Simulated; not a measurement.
# C₂H₉NSi: one molecule under many settings, part 2 of 2

Gaussian basis; the settings change from run to run. Earlier steps stand in the parts before.

### 7 PBEsol/x2c-TZVPPall

Set apart from the defaults: unrestricted orbitals.

Input file in.yaml:

```yaml
crystal:
  periodic: [false, false, false]
  atoms:
    - {symbol: C, position_ang: [-0.856669, 1.738757, -0.300140]}
    - {symbol: C, position_ang: [-0.193432, 0.628838, 0.491474]}
    - {symbol: N, position_ang: [0.488517, -0.317170, -0.368977]}
    - {symbol: Si, position_ang: [0.701145, -1.973646, 0.021067]}
    - {symbol: H, position_ang: [-1.579396, 1.327613, -1.007831]}
    - {symbol: H, position_ang: [-1.372740, 2.438054, 0.362222]}
    - {symbol: H, position_ang: [-0.114180, 2.306855, -0.868541]}
    - {symbol: H, position_ang: [-0.955599, 0.079882, 1.055815]}
    - {symbol: H, position_ang: [0.483201, 1.066820, 1.240302]}
    - {symbol: H, position_ang: [1.162275, 0.115149, -0.982418]}
    - {symbol: H, position_ang: [1.313288, -2.634542, -1.160820]}
    - {symbol: H, position_ang: [-0.629924, -2.563988, 0.328117]}
    - {symbol: H, position_ang: [1.573914, -2.247324, 1.204530]}
basis:
  gaussian: {orbitals: x2c-TZVPPall}
magnetization: {spin_polarized: true, initial_magnetization: 0}
hamiltonian: {xc: {name: PBEsol}}
```

Launch:

```
> dft run in.yaml --threads 4 --pin off --events-out ev --progress --plain --max-ram 10444MiB
```

The log of the run:

```text
Functional definition: PBEsol
  name "PBEsol"
  cite "Perdew et al., Phys. Rev. Lett. 100, 136406 (2008) doi:10.1103/PhysRevLett.100.136406"
  cite "Perdew, Burke & Ernzerhof, Phys. Rev. Lett. 77, 3865 (1996) doi:10.1103/PhysRevLett.77.3865"
  parent pbesol
  exchange = pbesol_x
  correlation = pbesol_c
1348 factors; their error is unknown
mean field evaluation 1: about -11554.0693 eV, gradient 5.8e1 eV
mean field evaluation 2: about -11501.8324 eV, gradient 1.1e2 eV
mean field evaluation 4: about -11568.4211 eV, gradient 1.1e1 eV
mean field evaluation 8: about -11568.9212 eV, gradient 2.3e-1 eV
mean field evaluation 16: about -11568.8875 eV, gradient 2.7e-4 eV
mean field -11568.88745057 eV, -425.1487721349 hartree, gradient 1.4e-5 eV, S^2 0.000000; 0 other end points of the search recorded, 0 dependent functions left out
reference -11568.88749798 eV, -425.1487738771 hartree; 21, 21 occupied and 240, 240 virtual orbitals, 1348 factors
Total energy: -11568.88749798 eV, -425.1487738771 hartree
Relativity: scalar
```

Run time: 2.8 s. Hardware: 4 threads of Arm Neoverse V2, shared host.

⟨S²⟩ 0.000.

### 8 CAM-B3LYP/cc-pVTZ-DK

Options: a grid of angular degree 11, D4 dispersion, the search for lower states set to off.

Changes to in.yaml since step 7:

```diff
@@ -17,4 +17,4 @@
 basis:
-  gaussian: {orbitals: x2c-TZVPPall}
-magnetization: {spin_polarized: true, initial_magnetization: 0}
-hamiltonian: {xc: {name: PBEsol}}
+  gaussian: {orbitals: cc-pVTZ-DK, final_grid: {core_spheres: 5, valence_spheres: 4, degree: 11}}
+hamiltonian: {xc: {name: CAM-B3LYP}, dispersion: d4}
+scf: {lower_state_search: off}
```

Same command.

The log of the run, shortened:

```text
Functional definition: CAM-B3LYP
  name "CAM-B3LYP"
  cite "Yanai, Tew & Handy, Chem. Phys. Lett. 393, 51 (2004) doi:10.1016/j.cplett.2004.06.011"
  cite "Iikura, Tsuneda, Yanai & Hirao, J. Chem. Phys. 115, 3540 (2001) doi:10.1063/1.1383587"
  cite "Becke, Phys. Rev. A 38, 3098 (1988) doi:10.1103/PhysRevA.38.3098"
  cite "Lee, Yang & Parr, Phys. Rev. B 37, 785 (1988) doi:10.1103/PhysRevB.37.785"
  cite "Vosko, Wilk & Nusair, Can. J. Phys. 58, 1200 (1980) doi:10.1139/p80-159"
[...]
  # Exact exchange under (alpha + beta erf(omega r))/r, Becke's under what is left of 1/r.
[...]
1333 factors; their error is unknown
366 factors; integrals over basis functions are off by at most 1.5e-5 eV
[...]
mean field -11606.86870426 eV, -426.5445574633 hartree, gradient 3.0e-6 eV, S^2 0.000000; 0 other end points of the search recorded, 0 dependent functions left out
reference -11606.86881171 eV, -426.5445614120 hartree; 21, 21 occupied and 229, 229 virtual orbitals, 1333 factors
Total energy: -11607.06183297 eV, -426.5516548127 hartree
Relativity: scalar
Checks for a lower state left out: stability, starts, cluster_reference, orbital_swaps, neighbouring_geometries, increment
```

Wall time 1.4 s (4 threads of Arm Neoverse V2, shared host).

### 9 r2SCAN/cc-pVDZ

Options: atoms shaken by 0.15 Å, a grid of angular degree 47.

Input file in.yaml:

```yaml
crystal:
  periodic: [false, false, false]
  atoms:
    - {symbol: C, position_ang: [-0.885703, 1.834269, -0.116806]}
    - {symbol: C, position_ang: [-0.229219, 0.757727, 0.385504]}
    - {symbol: N, position_ang: [0.259706, -0.367804, -0.406524]}
    - {symbol: Si, position_ang: [0.928558, -2.265935, 0.168969]}
    - {symbol: H, position_ang: [-1.727050, 1.277607, -1.180933]}
    - {symbol: H, position_ang: [-1.608940, 2.758474, 0.514537]}
    - {symbol: H, position_ang: [-0.073958, 2.311118, -0.863527]}
    - {symbol: H, position_ang: [-0.896002, 0.112612, 0.988414]}
    - {symbol: H, position_ang: [0.535979, 1.083836, 1.218394]}
    - {symbol: H, position_ang: [1.145847, -0.029735, -1.065125]}
    - {symbol: H, position_ang: [1.263942, -2.744257, -0.960099]}
    - {symbol: H, position_ang: [-0.809392, -2.434935, 0.251748]}
    - {symbol: H, position_ang: [1.621864, -2.348443, 1.181661]}
basis:
  gaussian: {orbitals: cc-pVDZ, final_grid: {core_spheres: 20, valence_spheres: 16, degree: 47}}
hamiltonian: {xc: {name: r2SCAN}}
output: {forces: true}
```

Launched as before.

The log of the run, shortened:

```text
Functional definition: r2SCAN
  name "r2SCAN"
  cite "Furness, Kaplan, Ning, Perdew & Sun, J. Phys. Chem. Lett. 11, 8208 (2020) doi:10.1021/acs.jpclett.0c02405"
  cite "Furness, Kaplan, Ning, Perdew & Sun, J. Phys. Chem. Lett. 11, 9248 (2020) doi:10.1021/acs.jpclett.0c03077"
  parent r2scan
[...]
1318 factors; their error is unknown
[...]
mean field -11578.88425220 eV, -425.5161478189 hartree, gradient 1.7e-5 eV, S^2 0.000000; 0 other end points of the search recorded, 0 dependent functions left out
[...]
reference -11578.88426402 eV, -425.5161482531 hartree; 21, 21 occupied and 84, 84 virtual orbitals, 1318 factors
Total energy: -11578.88426402 eV, -425.5161482531 hartree
Atom 0 at    -0.885703     1.834269    -0.116806 Å, force    -4.427782     5.742923    -7.489835 eV/Å
Atom 1 at    -0.229219     0.757727     0.385504 Å, force     2.883378    -6.271712     6.933219 eV/Å
[...]
Atom 3 at     0.928558    -2.265935     0.168969 Å, force   -11.553872     6.623284    -2.034017 eV/Å
Atom 4 at    -1.727050     1.277607    -1.180933 Å, force     1.998451     1.701301     3.109246 eV/Å
Atom 5 at    -1.608940     2.758474     0.514537 Å, force     2.605182    -3.290705    -1.658695 eV/Å
Atom 6 at    -0.073958     2.311118    -0.863527 Å, force    -1.838243     0.169608     1.408691 eV/Å
Atom 7 at    -0.896002     0.112612     0.988414 Å, force    -0.620975     0.478406     0.765707 eV/Å
Atom 8 at     0.535979     1.083836     1.218394 Å, force    -0.698625    -0.083574    -1.140359 eV/Å
Atom 9 at     1.145847    -0.029735    -1.065125 Å, force    -2.491676    -0.575240     1.731298 eV/Å
Atom 10 at     1.263942    -2.744257    -0.960099 Å, force     2.143801    -2.437963    -5.450777 eV/Å
Atom 11 at    -0.809392    -2.434935     0.251748 Å, force     2.647573    -0.780139     0.565034 eV/Å
Atom 12 at     1.621864    -2.348443     1.181661 Å, force     4.773978    -0.862406     6.815867 eV/Å
Dipole moment:     0.462489    -0.226969     0.178547 e Å
```

Wall time 2 s (4 threads of Arm Neoverse V2, shared host).

Largest force 13.472 eV/Å, dipole 2.62 D.

### 10 CAM-B3LYP/aug-cc-pVTZ

Options: D3(BJ) dispersion.

Input file in.yaml:

```yaml
crystal:
  periodic: [false, false, false]
  atoms:
    - {symbol: C, position_ang: [-0.856669, 1.738757, -0.300140]}
    - {symbol: C, position_ang: [-0.193432, 0.628838, 0.491474]}
    - {symbol: N, position_ang: [0.488517, -0.317170, -0.368977]}
    - {symbol: Si, position_ang: [0.701145, -1.973646, 0.021067]}
    - {symbol: H, position_ang: [-1.579396, 1.327613, -1.007831]}
    - {symbol: H, position_ang: [-1.372740, 2.438054, 0.362222]}
    - {symbol: H, position_ang: [-0.114180, 2.306855, -0.868541]}
    - {symbol: H, position_ang: [-0.955599, 0.079882, 1.055815]}
    - {symbol: H, position_ang: [0.483201, 1.066820, 1.240302]}
    - {symbol: H, position_ang: [1.162275, 0.115149, -0.982418]}
    - {symbol: H, position_ang: [1.313288, -2.634542, -1.160820]}
    - {symbol: H, position_ang: [-0.629924, -2.563988, 0.328117]}
    - {symbol: H, position_ang: [1.573914, -2.247324, 1.204530]}
basis:
  gaussian: {orbitals: aug-cc-pVTZ}
hamiltonian: {xc: {name: CAM-B3LYP}, dispersion: d3bj}
output: {forces: true}
```

Same command.

The log of the run, shortened:

```text
Functional definition: CAM-B3LYP
  name "CAM-B3LYP"
  cite "Yanai, Tew & Handy, Chem. Phys. Lett. 393, 51 (2004) doi:10.1016/j.cplett.2004.06.011"
  cite "Iikura, Tsuneda, Yanai & Hirao, J. Chem. Phys. 115, 3540 (2001) doi:10.1063/1.1383587"
  cite "Becke, Phys. Rev. A 38, 3098 (1988) doi:10.1103/PhysRevA.38.3098"
  cite "Lee, Yang & Parr, Phys. Rev. B 37, 785 (1988) doi:10.1103/PhysRevB.37.785"
  cite "Vosko, Wilk & Nusair, Can. J. Phys. 58, 1200 (1980) doi:10.1139/p80-159"
[...]
  # Exact exchange under (alpha + beta erf(omega r))/r, Becke's under what is left of 1/r.
[...]
1521 factors; their error is unknown
665 factors; integrals over basis functions are off by at most 2.5e-5 eV
[...]
mean field -11588.74526581 eV, -425.8785333847 hartree, gradient 2.4e-5 eV, S^2 0.000000; 0 other end points of the search recorded, 0 dependent functions left out
[...]
Atom 3 at     0.701145    -1.973646     0.021067 Å, force     0.016018    -0.239659    -0.001458 eV/Å
Atom 4 at    -1.579396     1.327613    -1.007831 Å, force     0.064156     0.037580     0.067352 eV/Å
Atom 5 at    -1.372740     2.438054     0.362222 Å, force     0.044601    -0.062634    -0.058685 eV/Å
Atom 6 at    -0.114180     2.306855    -0.868541 Å, force    -0.062989    -0.056799     0.049246 eV/Å
Atom 7 at    -0.955599     0.079882     1.055815 Å, force     0.072996     0.063239    -0.061187 eV/Å
Atom 8 at     0.483201     1.066820     1.240302 Å, force    -0.065580    -0.049965    -0.089802 eV/Å
Atom 9 at     1.162275     0.115149    -0.982418 Å, force    -0.046244    -0.029072     0.015704 eV/Å
Atom 10 at     1.313288    -2.634542    -1.160820 Å, force    -0.040868     0.036694     0.087204 eV/Å
Atom 11 at    -0.629924    -2.563988     0.328117 Å, force     0.091552     0.035028    -0.015710 eV/Å
Atom 12 at     1.573914    -2.247324     1.204530 Å, force    -0.059924     0.035590    -0.073486 eV/Å
Dipole moment:     0.036325     0.252245     0.001287 e Å
```

It took 10 s on 4 threads of Arm Neoverse V2, shared host; peak memory 2.2 GiB.

Largest force 0.240 eV/Å, dipole 1.22 D.

### 11 All runs side by side

| level | charge | multiplicity | geometry | functions | energy (eV) | time |
| --- | --- | --- | --- | --- | --- | --- |
| r2SCAN/aug-cc-pVTZ | 0 | 1 | relaxed | 395 | -11587.549 | 4.4 s |
| revPBE0/6-31G | -1 | 2 | scaled | 58 | -11577.306 | 1.6 s |
| PBEsol/6-31++G** | 0 | 1 | relaxed | 134 | -11548.878 | 2.1 s |
| r2SCANh/pcseg-2 | 0 | 1 | relaxed | 250 | -11587.395 | 4.3 s |
| RPA/ANO-RCC-VTZP | 0 | 1 | shaken | 250 | -11592.421 | 4.7 s |
| PBEsol/x2c-TZVPPall | 0 | 1 | relaxed | 261 | -11568.887 | 2.8 s |
| CAM-B3LYP/cc-pVTZ-DK | 0 | 1 | relaxed | 250 | -11607.062 | 1.4 s |
| r2SCAN/cc-pVDZ | 0 | 1 | shaken | 105 | -11578.884 | 2 s |
| CAM-B3LYP/aug-cc-pVTZ | 0 | 1 | relaxed | 395 | -11588.933 | 10 s |

### 12 Outcome

The summary covers parts 1 to 2.

```
                                         quantity                        value
                                             runs                            9
                                         quickest  CAM-B3LYP/cc-pVTZ-DK, 1.4 s
                                          slowest  CAM-B3LYP/aug-cc-pVTZ, 10 s
spread of total energies, same state and geometry                      58.2 eV
                  dipole, same state and geometry               1.22 to 1.28 D
```

**Reading.** CAM-B3LYP/aug-cc-pVTZ took 7 times as long as CAM-B3LYP/cc-pVTZ-DK. The jobs differ in tasks and options as well as level. Total energies at one charge and spin differ by 58 eV between levels, so only differences within one level mean anything. Some of these runs are scalar-relativistic and others not, which shifts the totals of all-electron atoms past neon by several eV an atom and more; core potentials, where a basis has them, take the core out of the total altogether. At the PBE0-D4/def2-TZVP geometry and in the same state, the sound runs without point charges leave forces up to 0.25 eV/Å (r2SCAN/aug-cc-pVTZ), against 13.5 eV/Å where the atoms were moved. At that geometry and state the dipole changes by 5 % between the lowest and highest value.
